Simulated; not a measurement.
Program: an electronic-structure code.

input.yaml

```yaml
accuracy: low
crystal:
  lattice:
    - [5.067312, -3.641937, 0.0]
    - [5.067312, 3.641937, 0.0]
    - [-0.423841, 0.0, 6.217564]
  atoms:
    - { symbol: Mg, position: [0.00071444, -0.00787089, -0.01127267] }
    - { symbol: H, position: [0.27305363, 0.22356374, 0.26542547] }
    - { symbol: H, position: [0.76290691, 0.79630776, 0.73793857] }
    - { symbol: H, position: [0.22409011, 0.31273312, 0.02726195] }
    - { symbol: H, position: [0.72812943, 0.76482632, 0.95830253] }
    - { symbol: H, position: [0.30559093, 0.7328722, 0.28511155] }
    - { symbol: H, position: [0.73439655, 0.25859433, 0.33217741] }
    - { symbol: H, position: [0.66361351, 0.25273093, 0.72319099] }
    - { symbol: H, position: [0.21514955, 0.71938432, 0.70634953] }
    - { symbol: H, position: [0.04643343, 0.71966083, 0.31448829] }
    - { symbol: H, position: [0.64632897, 0.06579592, 0.28607533] }
    - { symbol: H, position: [0.87930248, 0.32306048, 0.69134709] }
    - { symbol: H, position: [0.32908314, 0.91155631, 0.68510238] }
    - { symbol: Cl, position: [0.33268439, 0.31650905, 0.60641729] }
    - { symbol: Cl, position: [0.68991943, 0.68509413, 0.3983673] }
    - { symbol: O, position: [0.20542289, 0.19582772, 0.13345089] }
    - { symbol: O, position: [0.82913786, 0.80968387, 0.8792689] }
    - { symbol: O, position: [0.15157537, 0.74461033, 0.22413529] }
    - { symbol: O, position: [0.72128107, 0.15890672, 0.20602396] }
    - { symbol: O, position: [0.80701788, 0.2492575, 0.78876899] }
    - { symbol: O, position: [0.24648667, 0.84500996, 0.77407078] }
basis:
  ecutwfc: 500.0
kpoints:
  mp_grid: { grid: [2, 2, 2] }
hamiltonian:
  xc: r2scan
scf:
  occupations: { method: fermi_dirac, width: 0.05 }
  lower_state_search: "off"
  max_iter: 53
md:
  timestep: 0.5
  n_steps: 25
  ensemble: nvt_langevin
  temperature: 1120.0
  initial_velocities: maxwell_boltzmann
  seed: 152190
  pressure: 1.0
```

Run as:

```bash
$ dft run input.yaml --threads 1 --pin off --max-ram 3072MiB --backend cpu --events-out ev --progress --plain --runs-dir out
```

Question: What happens when this is run?

Answer: The program refused the input.

```
Error: invalid value for `md.pressure`: only applies to ensemble: npt_langevin — drop it or switch ensemble
```

Cost: a run of the r2SCAN dynamics calculation behind this (21 atoms in its input) lasted 0.01 s of wall time on one thread of Arm Neoverse V2. The host was shared, so the time is rough. The program was a development build.
